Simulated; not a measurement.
# AsH2 (doublet): correlated methods under varied settings at a displaced geometry (v2)

What do other methods and options give for AsH2 (doublet) at this geometry, and how long do they take?

Method: the settings change from run to run; program: unnamed code, Gaussian basis.

22 further runs of the same task are left out: 7 that didn't finish, 15 set aside as unsound or not needed.

## (1) The geometry

The geometry is a PBE0/def2-TZVP stationary point (not a proven minimum) with its atoms shifted at random (size 0.100 Å). No spin-orbit coupling is included. The filled d shell of As may be among the frozen orbitals whatever the setting's name suggests; the logs give the count.

3 atoms, charge 0, spin multiplicity 2.

Atoms are counted from 1 here; the program's logs count them from 0.

Bond lengths: As1–H2 1.533 Å, As1–H3 1.515 Å. Angles: H2–As1–H3 90.5°.

As a file:

```
As    0.0033   -0.0279   -0.0002
H    -0.1616    1.0531   -1.0745
H    -0.0849    1.0206    1.0891
```

## (2) MP2 on UHF/cc-pVDZ

Contents of in.yaml:

```yaml
crystal:
  periodic: [false, false, false]
  atoms:
    - {symbol: As, position_ang: [0.003316, -0.027898, -0.000197]}
    - {symbol: H, position_ang: [-0.161558, 1.053080, -1.074498]}
    - {symbol: H, position_ang: [-0.084938, 1.020647, 1.089122]}
basis:
  gaussian: {orbitals: cc-pVDZ}
magnetization: {spin_polarized: true, initial_magnetization: 1}
hamiltonian: {pseudopotentials: {relativity: scalar}}
correlation: {method: mp2, electrons: valence}
output: {forces: true}
```

Started as:

```bash
> dft run in.yaml --threads 1 --pin off --events-out ev --progress --plain --max-ram 2393MiB
```

The program printed:

```text
Functional definition: HF
  name "HF"
  cite "Fock, Z. Phys. 61, 126 (1930) doi:10.1007/BF01340294"
  parent pbe
  exchange = exact_x
  correlation = 0
417 factors; integrals over basis functions are off by at most 1.1e-3 eV
mean field evaluation 1: about -61353.5397 eV, gradient 5.7e0 eV
mean field evaluation 2: about -61353.5403 eV, gradient 5.7e0 eV
mean field evaluation 4: about -61353.9054 eV, gradient 4.1e-1 eV
mean field evaluation 8: about -61353.9088 eV, gradient 1.1e-6 eV
mean field -61353.90875344 eV, -2254.7145595160 hartree, gradient 3.2e-6 eV, S^2 0.761999; 0 other end points of the search recorded, 0 dependent functions left out
9 core orbitals not correlated: weight in the atoms' cores, before any rotation towards them, 1.000 or more for the frozen orbitals, at most 0.000 for the correlated occupied ones
reference -61353.90875344 eV, -2254.7145595160 hartree; 9, 8 occupied and 19, 20 virtual orbitals, 417 factors
second order -3.15347924 eV of doubles, -0.00000000 eV of singles
the calculation of the forces begins
Total energy: -61357.06223269 eV, -2254.8304477407 hartree
Relativity: scalar
Atom 0 at     0.003316    -0.027898    -0.000197 Å, force    -0.037374     0.246436    -0.238579 eV/Å
Atom 1 at    -0.161558     1.053080    -1.074498 Å, force     0.035445    -0.242614     0.194743 eV/Å
Atom 2 at    -0.084938     1.020647     1.089122 Å, force     0.001929    -0.003822     0.043835 eV/Å
Dipole moment:    -0.008921     0.076556     0.005876 e Å
```

Wall time 1.1 s (1 thread of Intel Xeon Platinum 8259CL at 2.50GHz, shared host).

From the report: ⟨S²⟩ of the determinant 0.762 (pure doublet: 0.75).

## (3) CASSCF(7,5)/def2-mTZVP

Contents of in.yaml:

```yaml
crystal:
  periodic: [false, false, false]
  atoms:
    - {symbol: As, position_ang: [0.003316, -0.027898, -0.000197]}
    - {symbol: H, position_ang: [-0.161558, 1.053080, -1.074498]}
    - {symbol: H, position_ang: [-0.084938, 1.020647, 1.089122]}
basis:
  gaussian: {orbitals: def2-mTZVP, point_charges: [{charge: -1.00, position_ang: [4.827, -0.975, -0.330]}]}
magnetization: {spin_polarized: false, initial_magnetization: 1}
correlation: {active_space: {window: {electrons: 7, orbitals: 5}}}
output: {forces: true}
```

Launched as before.

The program printed:

```text
Functional definition: HF
  name "HF"
  cite "Fock, Z. Phys. 61, 126 (1930) doi:10.1007/BF01340294"
  parent pbe
  exchange = exact_x
  correlation = 0
447 factors; integrals over basis functions are off by at most 4.6e-4 eV
mean field evaluation 1: about -60826.1175 eV, gradient 7.0e0 eV
mean field evaluation 2: about -60826.1175 eV, gradient 7.0e0 eV
mean field evaluation 4: about -60826.4207 eV, gradient 1.0e0 eV
mean field evaluation 8: about -60826.4230 eV, gradient 8.5e-7 eV
mean field -60826.42297357 eV, -2235.3298146483 hartree, gradient 9.4e-7 eV, S^2 0.750000; 0 other end points of the search recorded, 0 dependent functions left out
reference -60826.42297357 eV, -2235.3298146483 hartree; 18, 17 occupied and 24, 25 virtual orbitals, 447 factors
state -60826.92515449 eV, -2235.3482694568 hartree
the calculation of the forces begins
Total energy: -60826.92515449 eV, -2235.3482694568 hartree
Atom 0 at     0.003316    -0.027898    -0.000197 Å, force    -0.008799    -0.243405     0.138491 eV/Å
Atom 1 at    -0.161558     1.053080    -1.074498 Å, force    -0.000207     0.183442    -0.276055 eV/Å
Atom 2 at    -0.084938     1.020647     1.089122 Å, force     0.026163     0.043881     0.137360 eV/Å
Dipole moment:     0.092251     0.045831    -0.014719 e Å
```

Run time: 3.9 s. Hardware: 1 thread of Intel Xeon Platinum 8259CL at 2.50GHz, shared host.

From the report: 50 determinants; active occupations 2.00, 2.00, 1.97, 1.00, 0.03.

## (4) MRCISD+Q(relaxed)(3,6)/6-31G

Contents of in.yaml:

```yaml
crystal:
  periodic: [false, false, false]
  atoms:
    - {symbol: As, position_ang: [0.003316, -0.027898, -0.000197]}
    - {symbol: H, position_ang: [-0.161558, 1.053080, -1.074498]}
    - {symbol: H, position_ang: [-0.084938, 1.020647, 1.089122]}
basis:
  gaussian: {orbitals: 6-31G}
magnetization: {spin_polarized: false, initial_magnetization: 1}
correlation: {method: fic_mrcisd_q_relaxed, electrons: outside_noble_gas, active_space: {window: {electrons: 3, orbitals: 6}, states: [{multiplicity: 2, weights: [1, 1, 0.5, 0.5]}]}}
```

Same command.

The program printed:

```text
Functional definition: HF
  name "HF"
  cite "Fock, Z. Phys. 61, 126 (1930) doi:10.1007/BF01340294"
  parent pbe
  exchange = exact_x
  correlation = 0
526 factors; integrals over basis functions are off by at most 3.5e-8 eV
mean field evaluation 1: about -60816.5319 eV, gradient 6.7e0 eV
mean field evaluation 2: about -60816.5329 eV, gradient 6.7e0 eV
mean field evaluation 4: about -60816.7872 eV, gradient 6.1e-1 eV
mean field evaluation 8: about -60816.7880 eV, gradient 2.1e-4 eV
mean field -60816.78802631 eV, -2234.9757368675 hartree, gradient 1.1e-6 eV, S^2 0.750000; 0 other end points of the search recorded, 0 dependent functions left out
reference -60816.78802631 eV, -2234.9757368675 hartree; 18, 17 occupied and 15, 16 virtual orbitals, 526 factors
state -60817.07004236 eV, -2234.9861007661 hartree
state -60813.95514540 eV, -2234.8716304143 hartree
state -60811.13066752 eV, -2234.7678327666 hartree
state -60809.59704631 eV, -2234.7114732264 hartree
contracted CI cycle   1: correlation 0.00000000 eV, 0.0000000000 hartree, residual 8.90e0 eV
contracted CI cycle   2: correlation -1.44707509 eV, -0.0531790288 hartree, residual 2.00e0 eV
contracted CI cycle   3: correlation -1.52184743 eV, -0.0559268616 hartree, residual 6.00e-1 eV
contracted CI cycle   4: correlation -1.52846785 eV, -0.0561701576 hartree, residual 1.92e-1 eV
contracted CI cycle   5: correlation -1.52911786 eV, -0.0561940448 hartree, residual 5.73e-2 eV
contracted CI cycle   6: correlation -1.52917708 eV, -0.0561962212 hartree, residual 1.60e-2 eV
contracted CI cycle   7: correlation -1.52918143 eV, -0.0561963810 hartree, residual 4.36e-3 eV
contracted CI cycle   8: correlation -1.52918177 eV, -0.0561963934 hartree, residual 1.34e-3 eV
contracted CI cycle   9: correlation -1.52918180 eV, -0.0561963947 hartree, residual 4.54e-4 eV
state -60817.07004236 eV, -2234.9861007661 hartree; corrected -60818.66364395 eV, -2235.0446645444 hartree
contracted CI cycle   1: correlation -0.00000000 eV, -0.0000000000 hartree, residual 8.89e0 eV
contracted CI cycle   2: correlation -1.52603152 eV, -0.0560806241 hartree, residual 2.27e0 eV
contracted CI cycle   3: correlation -1.63432912 eV, -0.0600604874 hartree, residual 7.45e-1 eV
contracted CI cycle   4: correlation -1.64656902 eV, -0.0605102953 hartree, residual 2.83e-1 eV
contracted CI cycle   5: correlation -1.64824607 eV, -0.0605719260 hartree, residual 1.03e-1 eV
contracted CI cycle   6: correlation -1.64849237 eV, -0.0605809773 hartree, residual 4.06e-2 eV
contracted CI cycle   7: correlation -1.64852821 eV, -0.0605822942 hartree, residual 1.51e-2 eV
contracted CI cycle   8: correlation -1.64853294 eV, -0.0605824682 hartree, residual 5.19e-3 eV
contracted CI cycle   9: correlation -1.64853351 eV, -0.0605824892 hartree, residual 1.83e-3 eV
contracted CI cycle  10: correlation -1.64853359 eV, -0.0605824920 hartree, residual 6.55e-4 eV
state -60813.95514540 eV, -2234.8716304143 hartree; corrected -60815.68752875 eV, -2234.9352943280 hartree
contracted CI cycle   1: correlation 0.00000000 eV, 0.0000000000 hartree, residual 8.86e0 eV
contracted CI cycle   2: correlation -1.47520204 eV, -0.0542126751 hartree, residual 1.97e0 eV
contracted CI cycle   3: correlation -1.56311423 eV, -0.0574433883 hartree, residual 6.93e-1 eV
contracted CI cycle   4: correlation -1.58225868 eV, -0.0581469338 hartree, residual 4.97e-1 eV
contracted CI cycle   5: correlation -1.60131425 eV, -0.0588472133 hartree, residual 6.72e-1 eV
contracted CI cycle   6: correlation -1.62554979 eV, -0.0597378529 hartree, residual 5.73e-1 eV
contracted CI cycle   7: correlation -1.63420699 eV, -0.0600559992 hartree, residual 2.33e-1 eV
contracted CI cycle   8: correlation -1.63475213 eV, -0.0600760328 hartree, residual 1.05e-1 eV
contracted CI cycle   9: correlation -1.63475138 eV, -0.0600760051 hartree, residual 1.09e-1 eV
contracted CI cycle  10: correlation -1.63496271 eV, -0.0600837715 hartree, residual 4.16e-2 eV
contracted CI cycle  11: correlation -1.63499547 eV, -0.0600849752 hartree, residual 1.44e-2 eV
contracted CI cycle  12: correlation -1.63500173 eV, -0.0600852052 hartree, residual 7.21e-3 eV
contracted CI cycle  13: correlation -1.63500314 eV, -0.0600852570 hartree, residual 3.28e-3 eV
contracted CI cycle  14: correlation -1.63500343 eV, -0.0600852677 hartree, residual 2.09e-3 eV
contracted CI cycle  15: correlation -1.63500353 eV, -0.0600852716 hartree, residual 1.45e-3 eV
contracted CI cycle  16: correlation -1.63500353 eV, -0.0600852713 hartree, residual 1.20e-3 eV
contracted CI cycle  17: correlation -1.63500358 eV, -0.0600852733 hartree, residual 1.35e-3 eV
contracted CI cycle  18: correlation -1.63500364 eV, -0.0600852757 hartree, residual 9.26e-4 eV
contracted CI cycle  19: correlation -1.63500367 eV, -0.0600852767 hartree, residual 4.57e-4 eV
contracted CI cycle  20: correlation -1.63500368 eV, -0.0600852769 hartree, residual 1.71e-4 eV
contracted CI cycle  21: correlation -1.63500368 eV, -0.0600852769 hartree, residual 8.08e-5 eV
contracted CI cycle  22: correlation -1.63500368 eV, -0.0600852769 hartree, residual 4.31e-5 eV
state -60811.13066752 eV, -2234.7678327666 hartree; corrected -60813.12951474 eV, -2234.8412890470 hartree
contracted CI cycle   1: correlation 0.00000000 eV, 0.0000000000 hartree, residual 9.09e0 eV
contracted CI cycle   2: correlation -1.66018805 eV, -0.0610107855 hartree, residual 2.17e0 eV
contracted CI cycle   3: correlation -1.76922716 eV, -0.0650178990 hartree, residual 7.70e-1 eV
contracted CI cycle   4: correlation -1.78278075 eV, -0.0655159841 hartree, residual 2.99e-1 eV
contracted CI cycle   5: correlation -1.78570406 eV, -0.0656234139 hartree, residual 2.78e-1 eV
contracted CI cycle   6: correlation -1.78924926 eV, -0.0657536977 hartree, residual 3.51e-1 eV
contracted CI cycle   7: correlation -1.78316311 eV, -0.0655300357 hartree, residual 3.17e-1 eV
contracted CI cycle   8: correlation -1.78533457 eV, -0.0656098353 hartree, residual 1.25e-1 eV
contracted CI cycle   9: correlation -1.78575309 eV, -0.0656252157 hartree, residual 5.66e-2 eV
contracted CI cycle  10: correlation -1.78584731 eV, -0.0656286780 hartree, residual 6.03e-2 eV
contracted CI cycle  11: correlation -1.78588975 eV, -0.0656302378 hartree, residual 5.65e-2 eV
contracted CI cycle  12: correlation -1.78588850 eV, -0.0656301917 hartree, residual 4.06e-2 eV
contracted CI cycle  13: correlation -1.78589428 eV, -0.0656304044 hartree, residual 7.28e-2 eV
contracted CI cycle  14: correlation -1.78566646 eV, -0.0656220320 hartree, residual 6.67e-2 eV
contracted CI cycle  15: correlation -1.78574675 eV, -0.0656249826 hartree, residual 2.07e-2 eV
contracted CI cycle  16: correlation -1.78578322 eV, -0.0656263228 hartree, residual 5.44e-2 eV
contracted CI cycle  17: correlation -1.78571701 eV, -0.0656238898 hartree, residual 3.52e-2 eV
contracted CI cycle  18: correlation -1.78573974 eV, -0.0656247249 hartree, residual 1.05e-2 eV
contracted CI cycle  19: correlation -1.78574292 eV, -0.0656248417 hartree, residual 4.87e-3 eV
contracted CI cycle  20: correlation -1.78574354 eV, -0.0656248645 hartree, residual 1.97e-3 eV
contracted CI cycle  21: correlation -1.78574362 eV, -0.0656248676 hartree, residual 8.64e-4 eV
state -60809.59704631 eV, -2234.7114732264 hartree; corrected -60811.51166451 eV, -2234.7818341477 hartree
Total energy: -60815.55725411 eV, -2234.9305068233 hartree
```

Run time: 7 s. Hardware: 1 thread of Intel Xeon Platinum 8259CL at 2.50GHz, shared host.

From the report: 46 determinants; active occupations (of the averaged states) 1.64, 1.01, 0.17, 0.17, 0.01, 0.01.

## (5) CCSDT(Q) on UHF/def2-SVP

Contents of in.yaml:

```yaml
crystal:
  periodic: [false, false, false]
  atoms:
    - {symbol: As, position_ang: [0.003316, -0.027898, -0.000197]}
    - {symbol: H, position_ang: [-0.161558, 1.053080, -1.074498]}
    - {symbol: H, position_ang: [-0.084938, 1.020647, 1.089122]}
basis:
  gaussian: {orbitals: def2-SVP}
magnetization: {spin_polarized: true, initial_magnetization: 1}
correlation: {method: ccsdt_q, electrons: outside_noble_gas}
scf: {lower_state_search: off}
output: {forces: true}
```

The command is unchanged.

The program printed:

```text
Functional definition: HF
  name "HF"
  cite "Fock, Z. Phys. 61, 126 (1930) doi:10.1007/BF01340294"
  parent pbe
  exchange = exact_x
  correlation = 0
these checks for a lower state are left out or cut short: starts, cluster_reference, orbital_swaps, neighbouring_geometries, increment
683 factors; integrals over basis functions are off by at most 1.4e-7 eV
mean field evaluation 1: about -60818.7616 eV, gradient 5.8e0 eV
mean field evaluation 2: about -60818.7674 eV, gradient 5.8e0 eV
mean field evaluation 4: about -60819.1429 eV, gradient 6.1e-1 eV
mean field evaluation 8: about -60819.1475 eV, gradient 1.0e-3 eV
mean field -60819.14753743 eV, -2235.0624473018 hartree, gradient 3.2e-6 eV, S^2 0.762820; 0 other end points of the search recorded, 0 dependent functions left out
14 core orbitals not correlated: weight in the atoms' cores, before any rotation towards them, 1.000 or more for the frozen orbitals, at most 0.000 for the correlated occupied ones
reference -60819.14753743 eV, -2235.0624473018 hartree; 4, 3 occupied and 24, 25 virtual orbitals, 683 factors
second order -2.70968267 eV of doubles, -0.00000000 eV of singles
cycle   1  -3.18460274 eV  change   -4.7e-1 eV  update   5.7e-2
cycle   2  -3.44161631 eV  change   -2.6e-1 eV  update   2.4e-2
cycle   3  -3.45508431 eV  change   -1.3e-2 eV  update   6.7e-3
cycle   4  -3.45768406 eV  change   -2.6e-3 eV  update   3.0e-3
cycle   5  -3.45683141 eV  change    8.5e-4 eV  update   1.1e-3
cycle   6  -3.45704602 eV  change   -2.1e-4 eV  update   4.6e-4
cycle   7  -3.45741829 eV  change   -3.7e-4 eV  update   2.1e-4
cycle   8  -3.45737940 eV  change    3.9e-5 eV  update   6.8e-5
cycle   9  -3.45734081 eV  change    3.9e-5 eV  update   2.5e-5
cycle  10  -3.45735871 eV  change   -1.8e-5 eV  update   9.1e-6
cycle  11  -3.45736332 eV  change   -4.6e-6 eV  update   4.0e-6
cycle  12  -3.45736186 eV  change    1.5e-6 eV  update   1.9e-6
cycle  13  -3.45735945 eV  change    2.4e-6 eV  update   6.1e-7
cycle  14  -3.45735964 eV  change   -1.9e-7 eV  update   2.2e-7
perturbative correction -0.00249392 eV, -0.0000916500 hartree
the calculation of the forces begins
Total energy: -60822.60739099 eV, -2235.1895945750 hartree
Atom 0 at     0.003316    -0.027898    -0.000197 Å, force     0.004513    -0.105817    -0.240572 eV/Å
Atom 1 at    -0.161558     1.053080    -1.074498 Å, force     0.008050    -0.063527     0.014371 eV/Å
Atom 2 at    -0.084938     1.020647     1.089122 Å, force    -0.012563     0.169344     0.226201 eV/Å
Dipole moment:    -0.009681     0.082964     0.005949 e Å
Checks for a lower state left out: starts, cluster_reference, orbital_swaps, neighbouring_geometries, increment
```

Run time: 29 s. Hardware: 1 thread of Intel Xeon Platinum 8259CL at 2.50GHz, shared host; peak memory 0.41 GiB.

From the report: ⟨S²⟩ of the determinant 0.763 (pure doublet: 0.75); correlation -3.4599 eV; T1 0.012; largest double amplitude 0.07.

## (6) BCCD(T) on ROHF/cc-pVDZ

Contents of in.yaml:

```yaml
crystal:
  periodic: [false, false, false]
  atoms:
    - {symbol: As, position_ang: [0.003316, -0.027898, -0.000197]}
    - {symbol: H, position_ang: [-0.161558, 1.053080, -1.074498]}
    - {symbol: H, position_ang: [-0.084938, 1.020647, 1.089122]}
basis:
  gaussian: {orbitals: cc-pVDZ}
magnetization: {spin_polarized: false, initial_magnetization: 1}
correlation: {method: bccd_t, electrons: all, diis_vectors: 12}
scf: {lower_state_search: light}
output: {forces: true}
```

The command is unchanged.

The program printed:

```text
Functional definition: HF
  name "HF"
  cite "Fock, Z. Phys. 61, 126 (1930) doi:10.1007/BF01340294"
  parent pbe
  exchange = exact_x
  correlation = 0
416 factors; integrals over basis functions are off by at most 1.1e-3 eV
mean field evaluation 1: about -60825.5155 eV, gradient 6.8e0 eV
mean field evaluation 2: about -60825.5164 eV, gradient 6.8e0 eV
mean field evaluation 4: about -60825.7917 eV, gradient 4.1e-1 eV
mean field evaluation 8: about -60825.7929 eV, gradient 1.3e-6 eV
mean field evaluation 16: about -60822.6174 eV, gradient 1.0e0 eV
mean field evaluation 32: about -60822.6353 eV, gradient 4.3e-4 eV
mean field -60825.79294660 eV, -2235.3066615842 hartree, gradient 8.7e-6 eV, S^2 0.750000; 1 other end points of the search recorded, 0 dependent functions left out
determinant -60825.79294660 eV, -2235.3066615842 hartree, with singles and doubles -60829.93153649 eV, -2235.4587519577 hartree
determinant -60822.63533380 eV, -2235.1906214544 hartree, with singles and doubles -60826.86564318 eV, -2235.3460824567 hartree
reference -60825.79294660 eV, -2235.3066615842 hartree; 18, 17 occupied and 19, 20 virtual orbitals, 416 factors
second order -3.47340153 eV of doubles, -0.06569203 eV of singles
cycle   1  -4.13668286 eV  change    1.9e-3 eV  update   1.9e-3
cycle   2  -4.13574209 eV  change    9.4e-4 eV  update   8.2e-4
cycle   3  -4.13564665 eV  change    9.5e-5 eV  update   3.7e-4
cycle   4  -4.13564492 eV  change    1.7e-6 eV  update   1.2e-4
cycle   5  -4.13565755 eV  change   -1.3e-5 eV  update   4.0e-5
cycle   6  -4.13564812 eV  change    9.4e-6 eV  update   1.1e-5
cycle   7  -4.13565374 eV  change   -5.6e-6 eV  update   4.2e-6
cycle   8  -4.13565224 eV  change    1.5e-6 eV  update   1.4e-6
cycle   9  -4.13565241 eV  change   -1.7e-7 eV  update   4.5e-7
perturbative correction -0.10846421 eV, -0.0039859862 hartree
the calculation of the forces begins
Total energy: -60830.03706322 eV, -2235.4626299933 hartree
Atom 0 at     0.003316    -0.027898    -0.000197 Å, force     0.005139    -0.111608    -0.242474 eV/Å
Atom 1 at    -0.161558     1.053080    -1.074498 Å, force     0.007895    -0.061568     0.016714 eV/Å
Atom 2 at    -0.084938     1.020647     1.089122 Å, force    -0.013034     0.173176     0.225761 eV/Å
Dipole moment:    -0.008564     0.073555     0.005845 e Å
```

Run time: 17 s. Hardware: 1 thread of Intel Xeon Platinum 8259CL at 2.50GHz, shared host; peak memory 0.26 GiB.

From the report: correlation -4.2441 eV; largest double amplitude 0.06.

## (7) All runs side by side

```tsv
level	correlated	functions	energy (eV)	time
MP2 on UHF/cc-pVDZ (relativity set)	valence	37	-61357.0622	1.1 s
CASSCF(7,5)/def2-mTZVP (beside a point charge)		42	-60826.9252	3.9 s
MRCISD+Q(relaxed)(3,6)/6-31G (mean of several states)	outside noble gas	33	-60815.5573	7 s
CCSDT(Q) on UHF/def2-SVP	outside noble gas	42	-60822.6074	29 s
BCCD(T) on ROHF/cc-pVDZ	all	37	-60830.0371	17 s
```

## (8) What came out

| quantity | value |
| --- | --- |
| runs | 5 |
| quickest | MP2 on UHF/cc-pVDZ (relativity set), 1.1 s |
| slowest | CCSDT(Q) on UHF/def2-SVP, 29 s |

What this shows: Total energies in different bases, with other cores or another treatment of relativity can't be set against each other. CCSDT(Q) on UHF/def2-SVP took 26 times as long as MP2 on UHF/cc-pVDZ (relativity set); the jobs differ in more than the method.
